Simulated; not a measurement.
# ClH₃NO₂V: single points with varied inputs

Aim: run ClH₃NO₂V under a spread of inputs, and see what each costs and gives.

Method: the settings change from run to run; program: unnamed code, Gaussian basis.

## (1) The geometry

The structure was relaxed beforehand with PBE0-D4 in a triple-zeta def2 set.

SMILES `[NH]=[V]([OH])([OH])[Cl]`, 8 atoms, charge 0, spin multiplicity 1.

Atoms are counted from 1 here; the program's logs count them from 0.

Bond lengths: N1–V2 1.598 Å, N1–H6 1.011 Å, V2–O3 1.770 Å, V2–O4 1.756 Å, V2–Cl5 2.172 Å, O3–H7 0.966 Å, O4–H8 0.960 Å. Angles: V2–N1–H6 172.7°, N1–V2–O3 105.8°, N1–V2–O4 110.2°, N1–V2–Cl5 109.2°, O3–V2–O4 111.0°, O3–V2–Cl5 110.7°, O4–V2–Cl5 109.9°, V2–O3–H7 114.1°, V2–O4–H8 123.6°.

As a file:

```
N    -0.8922    1.0965    0.4533
V     0.1031    0.0538   -0.2365
O     1.6338    0.1952    0.6404
O    -0.5446   -1.5736   -0.1132
Cl    0.3634    0.5895   -2.3250
H    -1.4727    1.8445    0.8089
H     2.2841   -0.4806    0.4096
H    -1.3826   -1.7822    0.3067
```

## (2) LC-wPBE/def2-TZVP

This run has charge +1, multiplicity 2, a point charge of -1.00 e beside it.

Contents of in.yaml:

```yaml
crystal:
  periodic: [false, false, false]
  atoms:
    - {symbol: N, position_ang: [-0.892224, 1.096534, 0.453331]}
    - {symbol: V, position_ang: [0.103120, 0.053811, -0.236512]}
    - {symbol: O, position_ang: [1.633815, 0.195173, 0.640417]}
    - {symbol: O, position_ang: [-0.544630, -1.573563, -0.113235]}
    - {symbol: Cl, position_ang: [0.363364, 0.589470, -2.325044]}
    - {symbol: H, position_ang: [-1.472733, 1.844466, 0.808939]}
    - {symbol: H, position_ang: [2.284138, -0.480632, 0.409627]}
    - {symbol: H, position_ang: [-1.382551, -1.782160, 0.306678]}
basis:
  gaussian: {orbitals: def2-TZVP, point_charges: [{charge: -1.00, position_ang: [7.255, -0.001, -0.316]}]}
total_charge: 1
magnetization: {spin_polarized: true, initial_magnetization: 1}
hamiltonian: {xc: {name: LC-wPBE}}
output: {forces: true}
```

Command:

```sh
$ dft run in.yaml --threads 4 --pin off --events-out ev --progress --plain --max-ram 10444MiB
```

What it wrote (excerpt; [...] marks lines left out):

```text
Functional definition: LC-wPBE
  name "LC-wPBE"
  cite "Vydrov & Scuseria, J. Chem. Phys. 125, 234109 (2006) doi:10.1063/1.2409292"
  cite "Heyd & Scuseria, J. Chem. Phys. 120, 7274 (2004) doi:10.1063/1.1668634"
  cite "Ernzerhof & Perdew, J. Chem. Phys. 109, 3313 (1998) doi:10.1063/1.476928"
  cite "Perdew, Burke & Ernzerhof, Phys. Rev. Lett. 77, 3865 (1996) doi:10.1103/PhysRevLett.77.3865"
  parent pbe
[...]
1279 factors; their error is unknown
359 factors; integrals over basis functions are off by at most 3.6e-5 eV
[...]
mean field -43828.77638556 eV, -1610.6778239577 hartree, gradient 8.1e-6 eV, S^2 0.821002; 6 other end points of the search recorded, 0 dependent functions left out
[...]
reference -43828.77638557 eV, -1610.6778239580 hartree; 33, 32 occupied and 160, 161 virtual orbitals, 1279 factors
Total energy: -43828.77638557 eV, -1610.6778239580 hartree
Atom 0 at    -0.892224     1.096534     0.453331 Å, force    -2.379560     2.426144     0.883234 eV/Å
Atom 1 at     0.103120     0.053811    -0.236512 Å, force     4.442036    -3.741916    -1.303953 eV/Å
Atom 2 at     1.633815     0.195173     0.640417 Å, force    -2.510028    -0.058485    -1.481110 eV/Å
Atom 3 at    -0.544630    -1.573563    -0.113235 Å, force     0.756940     1.734419    -0.237771 eV/Å
Atom 4 at     0.363364     0.589470    -2.325044 Å, force    -0.417385    -0.086258     1.307134 eV/Å
Atom 5 at    -1.472733     1.844466     0.808939 Å, force    -0.161380     0.319253     0.355831 eV/Å
Atom 6 at     2.284138    -0.480632     0.409627 Å, force     0.854643    -0.293229     0.330972 eV/Å
Atom 7 at    -1.382551    -1.782160     0.306678 Å, force    -0.278311    -0.281167     0.135652 eV/Å
Dipole moment:    -0.287318     0.111942     0.494981 e Å
```

It took 12 s on 4 threads of Intel Xeon Platinum 8488C, shared host; peak memory 0.75 GiB.

Largest force 5.953 eV/Å, ⟨S²⟩ 0.821.

## (3) SVWN5/aug-pcseg-2

Options: multiplicity 3.

in.yaml, as its differences from that of step 2:

```diff
@@ -12,6 +12,5 @@
 basis:
-  gaussian: {orbitals: def2-TZVP, point_charges: [{charge: -1.00, position_ang: [7.255, -0.001, -0.316]}]}
-total_charge: 1
-magnetization: {spin_polarized: true, initial_magnetization: 1}
-hamiltonian: {xc: {name: LC-wPBE}}
+  gaussian: {orbitals: aug-pcseg-2}
+magnetization: {spin_polarized: true, initial_magnetization: 2}
+hamiltonian: {xc: {name: SVWN5}}
 output: {forces: true}
```

The command is unchanged.

What it wrote (excerpt; [...] marks lines left out):

```text
Functional definition: SVWN5
  name "SVWN5"
  cite "Dirac, Proc. Camb. Phil. Soc. 26, 376 (1930) doi:10.1017/S0305004100016108"
  cite "Slater, Phys. Rev. 81, 385 (1951) doi:10.1103/PhysRev.81.385"
  cite "Vosko, Wilk & Nusair, Can. J. Phys. 58, 1200 (1980) doi:10.1139/p80-159"
[...]
1564 factors; their error is unknown
[...]
mean field -43709.65507597 eV, -1606.3001965736 hartree, gradient 8.8e-6 eV, S^2 2.003321; 10 other end points of the search recorded, 0 dependent functions left out
[...]
reference -43709.65514838 eV, -1606.3001992347 hartree; 34, 32 occupied and 304, 306 virtual orbitals, 1564 factors
Total energy: -43709.65514838 eV, -1606.3001992347 hartree
Atom 0 at    -0.892224     1.096534     0.453331 Å, force    -4.020617     3.752854     1.664519 eV/Å
Atom 1 at     0.103120     0.053811    -0.236512 Å, force     3.356175    -3.343256    -1.649785 eV/Å
Atom 2 at     1.633815     0.195173     0.640417 Å, force     0.131032    -0.217762    -0.127322 eV/Å
Atom 3 at    -0.544630    -1.573563    -0.113235 Å, force     0.341937    -0.619104    -0.372750 eV/Å
Atom 4 at     0.363364     0.589470    -2.325044 Å, force    -0.030503     0.273887    -0.391728 eV/Å
Atom 5 at    -1.472733     1.844466     0.808939 Å, force    -0.179584     0.539803     0.374652 eV/Å
Atom 6 at     2.284138    -0.480632     0.409627 Å, force     0.824737    -0.234302     0.166752 eV/Å
Atom 7 at    -1.382551    -1.782160     0.306678 Å, force    -0.423177    -0.152120     0.335663 eV/Å
Dipole moment:    -0.256772     0.008062     0.391761 e Å
```

It took 21 s on 4 threads of Intel Xeon Platinum 8488C, shared host; peak memory 1.7 GiB.

Largest force 5.746 eV/Å, dipole 2.25 D, ⟨S²⟩ 2.003.

## (4) LC-wPBE/x2c-TZVPPall

Set apart from the defaults: atoms shaken by 0.03 Å, a point charge of 1.00 e beside it.

Contents of in.yaml:

```yaml
crystal:
  periodic: [false, false, false]
  atoms:
    - {symbol: N, position_ang: [-0.861696, 1.112529, 0.423155]}
    - {symbol: V, position_ang: [0.057608, 0.010992, -0.232161]}
    - {symbol: O, position_ang: [1.617985, 0.167903, 0.653581]}
    - {symbol: O, position_ang: [-0.537437, -1.570051, -0.091543]}
    - {symbol: Cl, position_ang: [0.315364, 0.570356, -2.291333]}
    - {symbol: H, position_ang: [-1.500468, 1.861184, 0.847858]}
    - {symbol: H, position_ang: [2.247596, -0.508187, 0.365863]}
    - {symbol: H, position_ang: [-1.349742, -1.838156, 0.296340]}
basis:
  gaussian: {orbitals: x2c-TZVPPall, point_charges: [{charge: 1.00, position_ang: [5.695, 0.086, -0.215]}]}
hamiltonian: {xc: {name: LC-wPBE}}
output: {forces: true}
```

Same command.

What it wrote (excerpt; [...] marks lines left out):

```text
Functional definition: LC-wPBE
  name "LC-wPBE"
  cite "Vydrov & Scuseria, J. Chem. Phys. 125, 234109 (2006) doi:10.1063/1.2409292"
  cite "Heyd & Scuseria, J. Chem. Phys. 120, 7274 (2004) doi:10.1063/1.1668634"
  cite "Ernzerhof & Perdew, J. Chem. Phys. 109, 3313 (1998) doi:10.1063/1.476928"
  cite "Perdew, Burke & Ernzerhof, Phys. Rev. Lett. 77, 3865 (1996) doi:10.1103/PhysRevLett.77.3865"
  parent pbe
[...]
1382 factors; their error is unknown
343 factors; integrals over basis functions are off by at most 4.7e-5 eV
[...]
mean field -44024.47692677 eV, -1617.8696861964 hartree, gradient 7.9e-5 eV, S^2 0.000000; 0 other end points of the search recorded, 0 dependent functions left out
[...]
reference -44024.47692677 eV, -1617.8696861967 hartree; 33, 33 occupied and 208, 208 virtual orbitals, 1382 factors
Total energy: -44024.47692677 eV, -1617.8696861967 hartree
Relativity: scalar
Atom 0 at    -0.861696     1.112529     0.423155 Å, force    -1.570908     1.240714     1.092886 eV/Å
Atom 1 at     0.057608     0.010992    -0.232161 Å, force     0.975298     1.825052     0.084030 eV/Å
Atom 2 at     1.617985     0.167903     0.653581 Å, force     0.447079    -0.213104    -0.295471 eV/Å
Atom 3 at    -0.537437    -1.570051    -0.091543 Å, force     0.181165    -0.865853    -0.223799 eV/Å
Atom 4 at     0.315364     0.570356    -2.291333 Å, force     0.129817    -0.010650    -0.344501 eV/Å
Atom 5 at    -1.500468     1.861184     0.847858 Å, force     1.351685    -1.585965    -0.961713 eV/Å
Atom 6 at     2.247596    -0.508187     0.365863 Å, force    -0.451226     0.026515     0.166194 eV/Å
Atom 7 at    -1.349742    -1.838156     0.296340 Å, force    -1.037371    -0.505069     0.481825 eV/Å
Dipole moment:    -0.718231    -0.199871     0.384482 e Å
```

Run time: 3 s. Hardware: 4 threads of Intel Xeon Platinum 8488C, shared host; peak memory 0.48 GiB.

Largest force 2.295 eV/Å, dipole 4.03 D.

## (5) LC-wPBE/def2-TZVP

This run has density fitting with def2-universal-jkfit.

Contents of in.yaml:

```yaml
crystal:
  periodic: [false, false, false]
  atoms:
    - {symbol: N, position_ang: [-0.892224, 1.096534, 0.453331]}
    - {symbol: V, position_ang: [0.103120, 0.053811, -0.236512]}
    - {symbol: O, position_ang: [1.633815, 0.195173, 0.640417]}
    - {symbol: O, position_ang: [-0.544630, -1.573563, -0.113235]}
    - {symbol: Cl, position_ang: [0.363364, 0.589470, -2.325044]}
    - {symbol: H, position_ang: [-1.472733, 1.844466, 0.808939]}
    - {symbol: H, position_ang: [2.284138, -0.480632, 0.409627]}
    - {symbol: H, position_ang: [-1.382551, -1.782160, 0.306678]}
basis:
  gaussian: {orbitals: def2-TZVP, fitting: {mean_field: def2-universal-jkfit}}
hamiltonian: {xc: {name: LC-wPBE}}
output: {forces: true}
```

The command is unchanged.

What it wrote (excerpt; [...] marks lines left out):

```text
Functional definition: LC-wPBE
  name "LC-wPBE"
  cite "Vydrov & Scuseria, J. Chem. Phys. 125, 234109 (2006) doi:10.1063/1.2409292"
  cite "Heyd & Scuseria, J. Chem. Phys. 120, 7274 (2004) doi:10.1063/1.1668634"
  cite "Ernzerhof & Perdew, J. Chem. Phys. 109, 3313 (1998) doi:10.1063/1.476928"
  cite "Perdew, Burke & Ernzerhof, Phys. Rev. Lett. 77, 3865 (1996) doi:10.1103/PhysRevLett.77.3865"
  parent pbe
[...]
677 factors; integrals over basis functions are off by at most 8.8e-1 eV
677 factors; integrals over basis functions are off by at most 3.6e-5 eV
[...]
mean field -43837.55157438 eV, -1611.0003061986 hartree, gradient 2.1e-5 eV, S^2 0.000000; 0 other end points of the search recorded, 0 dependent functions left out
[...]
reference -43837.55157438 eV, -1611.0003061989 hartree; 33, 33 occupied and 160, 160 virtual orbitals, 677 factors
Total energy: -43837.55157438 eV, -1611.0003061989 hartree
Atom 0 at    -0.892224     1.096534     0.453331 Å, force     0.556743    -0.577358    -0.400742 eV/Å
Atom 1 at     0.103120     0.053811    -0.236512 Å, force    -0.415980     0.414190     0.419016 eV/Å
Atom 2 at     1.633815     0.195173     0.640417 Å, force    -0.180227    -0.033834    -0.109125 eV/Å
Atom 3 at    -0.544630    -1.573563    -0.113235 Å, force     0.056636     0.229581     0.014412 eV/Å
Atom 4 at     0.363364     0.589470    -2.325044 Å, force    -0.018198     0.000181     0.070347 eV/Å
Atom 5 at    -1.472733     1.844466     0.808939 Å, force     0.011168    -0.023282    -0.003695 eV/Å
Atom 6 at     2.284138    -0.480632     0.409627 Å, force    -0.003880     0.016832     0.012186 eV/Å
Atom 7 at    -1.382551    -1.782160     0.306678 Å, force    -0.006262    -0.026309    -0.002398 eV/Å
Dipole moment:    -0.330867    -0.142880     0.444394 e Å
```

It took 2 s on 4 threads of Intel Xeon Platinum 8488C, shared host; peak memory 0.47 GiB.

Largest force 0.897 eV/Å, dipole 2.75 D.

## (6) BCCD(T)/cc-pVDZ

in.yaml, as its differences from that of step 5:

```diff
@@ -12,4 +12,4 @@
 basis:
-  gaussian: {orbitals: def2-TZVP, fitting: {mean_field: def2-universal-jkfit}}
-hamiltonian: {xc: {name: LC-wPBE}}
-output: {forces: true}
+  gaussian: {orbitals: cc-pVDZ}
+hamiltonian: {xc: {name: HF}}
+correlation: {method: bccd_t}
```

Same command.

What it wrote (excerpt; [...] marks lines left out):

```text
Functional definition: HF
  name "HF"
  cite "Fock, Z. Phys. 61, 126 (1930) doi:10.1007/BF01340294"
  parent pbe
[...]
1184 factors; integrals over basis functions are off by at most 1.0e-3 eV
[...]
mean field -43764.83533562 eV, -1608.3280337133 hartree, gradient 3.4e-6 eV, S^2 0.000000; 1 other end points of the search recorded, 0 dependent functions left out; unrestricted orbitals would lower it
[...]
unrestricted determinant -43766.04824239 eV, -1608.3726072147 hartree, S^2 1.2864
13 core orbitals not correlated: weight in the atoms' cores, before any rotation towards them, 1.000 or more for the frozen orbitals, at most 0.000 for the correlated occupied ones
reference -43764.83533562 eV, -1608.3280337133 hartree; 20, 20 occupied and 85, 85 virtual orbitals, 1184 factors
second order -34.09600407 eV of doubles, -0.00000000 eV of singles
cycle   1  -23.73073801 eV  change     1.0e1 eV  update   4.7e-1
[...]
cycle  15  -31.56339969 eV  change   -2.9e-5 eV  update   4.5e-5
perturbative correction -2.72141253 eV, -0.1000100660 hartree
Total energy: -43799.12014784 eV, -1609.5879773234 hartree
```

Wall time 31 s (4 threads of Intel Xeon Platinum 8488C, shared host); peak memory 0.97 GiB.

## (7) revPBE0/ANO-RCC-VTZP

Set apart from the defaults: atoms shaken by 0.03 Å, a grid of angular degree 23.

Contents of in.yaml:

```yaml
crystal:
  periodic: [false, false, false]
  atoms:
    - {symbol: N, position_ang: [-0.927923, 1.054616, 0.443407]}
    - {symbol: V, position_ang: [0.123565, 0.058951, -0.228608]}
    - {symbol: O, position_ang: [1.643800, 0.161830, 0.637057]}
    - {symbol: O, position_ang: [-0.542875, -1.569446, -0.077329]}
    - {symbol: Cl, position_ang: [0.364031, 0.620905, -2.312247]}
    - {symbol: H, position_ang: [-1.463895, 1.847483, 0.841644]}
    - {symbol: H, position_ang: [2.275889, -0.456392, 0.415098]}
    - {symbol: H, position_ang: [-1.394940, -1.797850, 0.296211]}
basis:
  gaussian: {orbitals: ANO-RCC-VTZP, final_grid: {core_spheres: 8, valence_spheres: 7, degree: 23}}
hamiltonian: {xc: {name: revPBE0}}
```

Launched as before.

What it wrote (excerpt; [...] marks lines left out):

```text
Functional definition: revPBE0
  name "revPBE0"
  cite "Zhang & Yang, Phys. Rev. Lett. 80, 890 (1998) doi:10.1103/PhysRevLett.80.890"
  cite "Adamo & Barone, J. Chem. Phys. 110, 6158 (1999) doi:10.1063/1.478522"
  cite "Perdew, Burke & Ernzerhof, Phys. Rev. Lett. 77, 3865 (1996) doi:10.1103/PhysRevLett.77.3865"
[...]
1817 factors; their error is unknown
[...]
mean field -44028.76448720 eV, -1618.0272511363 hartree, gradient 7.7e-5 eV, S^2 0.000000; 0 other end points of the search recorded, 0 dependent functions left out
reference -44028.76455503 eV, -1618.0272536289 hartree; 33, 33 occupied and 192, 192 virtual orbitals, 1817 factors
Total energy: -44028.76455503 eV, -1618.0272536289 hartree
Relativity: scalar
```

It took 3.3 s on 4 threads of Intel Xeon Platinum 8488C, shared host; peak memory 0.65 GiB.

## (8) B3LYP5/def2-SVPD

Options: finite nuclei, high accuracy.

Contents of in.yaml:

```yaml
crystal:
  periodic: [false, false, false]
  atoms:
    - {symbol: N, position_ang: [-0.892224, 1.096534, 0.453331]}
    - {symbol: V, position_ang: [0.103120, 0.053811, -0.236512]}
    - {symbol: O, position_ang: [1.633815, 0.195173, 0.640417]}
    - {symbol: O, position_ang: [-0.544630, -1.573563, -0.113235]}
    - {symbol: Cl, position_ang: [0.363364, 0.589470, -2.325044]}
    - {symbol: H, position_ang: [-1.472733, 1.844466, 0.808939]}
    - {symbol: H, position_ang: [2.284138, -0.480632, 0.409627]}
    - {symbol: H, position_ang: [-1.382551, -1.782160, 0.306678]}
basis:
  gaussian: {orbitals: def2-SVPD, nuclear_model: gaussian}
hamiltonian: {xc: {name: B3LYP5}}
accuracy: high
output: {forces: true}
```

Same command.

What it wrote (excerpt; [...] marks lines left out):

```text
Functional definition: B3LYP5
  name "B3LYP5"
  cite "Stephens, Devlin, Chabalowski & Frisch, J. Phys. Chem. 98, 11623 (1994) doi:10.1021/j100096a001"
  cite "Becke, Phys. Rev. A 38, 3098 (1988) doi:10.1103/PhysRevA.38.3098"
  cite "Lee, Yang & Parr, Phys. Rev. B 37, 785 (1988) doi:10.1103/PhysRevB.37.785"
  cite "Vosko, Wilk & Nusair, Can. J. Phys. 58, 1200 (1980) doi:10.1139/p80-159"
[...]
3140 factors; integrals over basis functions are off by at most 4.3e-9 eV
[...]
mean field -43830.29213467 eV, -1610.7335267099 hartree, gradient 4.1e-8 eV, S^2 0.000000; 0 other end points of the search recorded, 0 dependent functions left out
[...]
reference -43830.29217771 eV, -1610.7335282919 hartree; 33, 33 occupied and 118, 118 virtual orbitals, 3140 factors
Total energy: -43830.29217771 eV, -1610.7335282919 hartree
Atom 0 at    -0.892224     1.096534     0.453331 Å, force    -0.170504     0.147562     0.144433 eV/Å
Atom 1 at     0.103120     0.053811    -0.236512 Å, force     0.192337    -0.172788    -0.007511 eV/Å
Atom 2 at     1.633815     0.195173     0.640417 Å, force     0.077143     0.169021     0.201335 eV/Å
Atom 3 at    -0.544630    -1.573563    -0.113235 Å, force     0.059097    -0.197833    -0.061444 eV/Å
Atom 4 at     0.363364     0.589470    -2.325044 Å, force     0.054965     0.127933    -0.467288 eV/Å
Atom 5 at    -1.472733     1.844466     0.808939 Å, force    -0.168804     0.211524     0.103441 eV/Å
Atom 6 at     2.284138    -0.480632     0.409627 Å, force     0.206565    -0.149948    -0.034642 eV/Å
Atom 7 at    -1.382551    -1.782160     0.306678 Å, force    -0.250801    -0.135472     0.121676 eV/Å
Dipole moment:    -0.308227    -0.136528     0.408411 e Å
```

Run time: 7 s. Hardware: 4 threads of Intel Xeon Platinum 8488C, shared host; peak memory 0.84 GiB.

Largest force 0.488 eV/Å, dipole 2.54 D.

## (9) revPBE0/def2-TZVPD

This run has charge +1, multiplicity 2, D4 dispersion.

in.yaml, as its differences from that of step 8:

```diff
@@ -12,5 +12,6 @@
 basis:
-  gaussian: {orbitals: def2-SVPD, nuclear_model: gaussian}
-hamiltonian: {xc: {name: B3LYP5}}
-accuracy: high
+  gaussian: {orbitals: def2-TZVPD}
+total_charge: 1
+magnetization: {spin_polarized: true, initial_magnetization: 1}
+hamiltonian: {xc: {name: revPBE0}, dispersion: d4}
 output: {forces: true}
```

The command is unchanged.

What it wrote (excerpt; [...] marks lines left out):

```text
Functional definition: revPBE0
  name "revPBE0"
  cite "Zhang & Yang, Phys. Rev. Lett. 80, 890 (1998) doi:10.1103/PhysRevLett.80.890"
  cite "Adamo & Barone, J. Chem. Phys. 110, 6158 (1999) doi:10.1063/1.478522"
  cite "Perdew, Burke & Ernzerhof, Phys. Rev. Lett. 77, 3865 (1996) doi:10.1103/PhysRevLett.77.3865"
[...]
1515 factors; their error is unknown
[...]
mean field -43831.34656672 eV, -1610.7722763734 hartree, gradient 1.9e-5 eV, S^2 0.799635; 6 other end points of the search recorded, 0 dependent functions left out
[...]
reference -43831.34663174 eV, -1610.7722787626 hartree; 33, 32 occupied and 205, 206 virtual orbitals, 1515 factors
Total energy: -43831.73787506 eV, -1610.7866566895 hartree
Atom 0 at    -0.892224     1.096534     0.453331 Å, force    -2.309761     2.428935     0.864538 eV/Å
Atom 1 at     0.103120     0.053811    -0.236512 Å, force     3.374271    -3.550832    -1.151903 eV/Å
Atom 2 at     1.633815     0.195173     0.640417 Å, force    -1.418611    -0.060465    -1.038238 eV/Å
Atom 3 at    -0.544630    -1.573563    -0.113235 Å, force     0.707180     1.352322    -0.253720 eV/Å
Atom 4 at     0.363364     0.589470    -2.325044 Å, force    -0.335335     0.044007     0.678708 eV/Å
Atom 5 at    -1.472733     1.844466     0.808939 Å, force    -0.232558     0.322522     0.373847 eV/Å
Atom 6 at     2.284138    -0.480632     0.409627 Å, force     0.550810    -0.258403     0.371151 eV/Å
Atom 7 at    -1.382551    -1.782160     0.306678 Å, force    -0.335997    -0.278086     0.155617 eV/Å
Dipole moment:    -0.398305     0.100854     0.409233 e Å
```

Wall time 21 s (4 threads of Intel Xeon Platinum 8488C, shared host); peak memory 1.4 GiB.

Largest force 5.032 eV/Å, ⟨S²⟩ 0.800.

## (10) r2SCAN0/def2-mTZVP

Options: D4 dispersion.

in.yaml, as its differences from that of step 9:

```diff
@@ -12,6 +12,3 @@
 basis:
-  gaussian: {orbitals: def2-TZVPD}
-total_charge: 1
-magnetization: {spin_polarized: true, initial_magnetization: 1}
-hamiltonian: {xc: {name: revPBE0}, dispersion: d4}
-output: {forces: true}
+  gaussian: {orbitals: def2-mTZVP}
+hamiltonian: {xc: {name: r2SCAN0}, dispersion: d4}
```

Launched as before.

What it wrote (excerpt; [...] marks lines left out):

```text
Functional definition: r2SCAN0
  name "r2SCAN0"
  cite "Bursch, Neugebauer, Ehlert & Grimme, J. Chem. Phys. 156, 134105 (2022) doi:10.1063/5.0086040"
  cite "Furness, Kaplan, Ning, Perdew & Sun, J. Phys. Chem. Lett. 11, 8208 (2020) doi:10.1021/acs.jpclett.0c02405"
  cite "Furness, Kaplan, Ning, Perdew & Sun, J. Phys. Chem. Lett. 11, 9248 (2020) doi:10.1021/acs.jpclett.0c03077"
  parent r2scan
[...]
1207 factors; their error is unknown
[...]
mean field -43842.38644466 eV, -1611.1779844045 hartree, gradient 3.1e-5 eV, S^2 0.000000; 0 other end points of the search recorded, 0 dependent functions left out
reference -43842.38645403 eV, -1611.1779847487 hartree; 33, 33 occupied and 98, 98 virtual orbitals, 1207 factors
Total energy: -43842.44099155 eV, -1611.1799889654 hartree
```

Wall time 1.9 s (4 threads of Intel Xeon Platinum 8488C, shared host); peak memory 0.32 GiB.

## (11) All runs side by side

```csv
level,charge,multiplicity,geometry,functions,energy (eV),time
LC-wPBE/def2-TZVP,1,2,"relaxed, point charge",193,-43828.776,12 s
SVWN5/aug-pcseg-2,0,3,relaxed,338,-43709.655,21 s
LC-wPBE/x2c-TZVPPall,0,1,"shaken, point charge",241,-44024.477,3 s
LC-wPBE/def2-TZVP,0,1,relaxed,193,-43837.552,2 s
BCCD(T)/cc-pVDZ,0,1,relaxed,118,-43799.120,31 s
revPBE0/ANO-RCC-VTZP,0,1,shaken,225,-44028.765,3.3 s
B3LYP5/def2-SVPD,0,1,relaxed,151,-43830.292,7 s
revPBE0/def2-TZVPD,1,2,relaxed,238,-43831.738,21 s
r2SCAN0/def2-mTZVP,0,1,relaxed,131,-43842.441,1.9 s
```

## (12) Summary of results

```
                                         quantity                      value
                                             runs                          9
                                         quickest  r2SCAN0/def2-mTZVP, 1.9 s
                                          slowest      BCCD(T)/cc-pVDZ, 31 s
spread of total energies, same state and geometry                    43.3 eV
                  dipole, same state and geometry             2.54 to 2.75 D
```

In words: Run time spans a factor of 16, from r2SCAN0/def2-mTZVP to BCCD(T)/cc-pVDZ. The jobs differ in tasks and options as well as level. The totals spread over 43 eV; they can't be compared across methods or bases. At the PBE0-D4/def2-TZVP geometry and in the same state, runs without warnings or point charges leave forces up to 0.90 eV/Å (LC-wPBE/def2-TZVP).
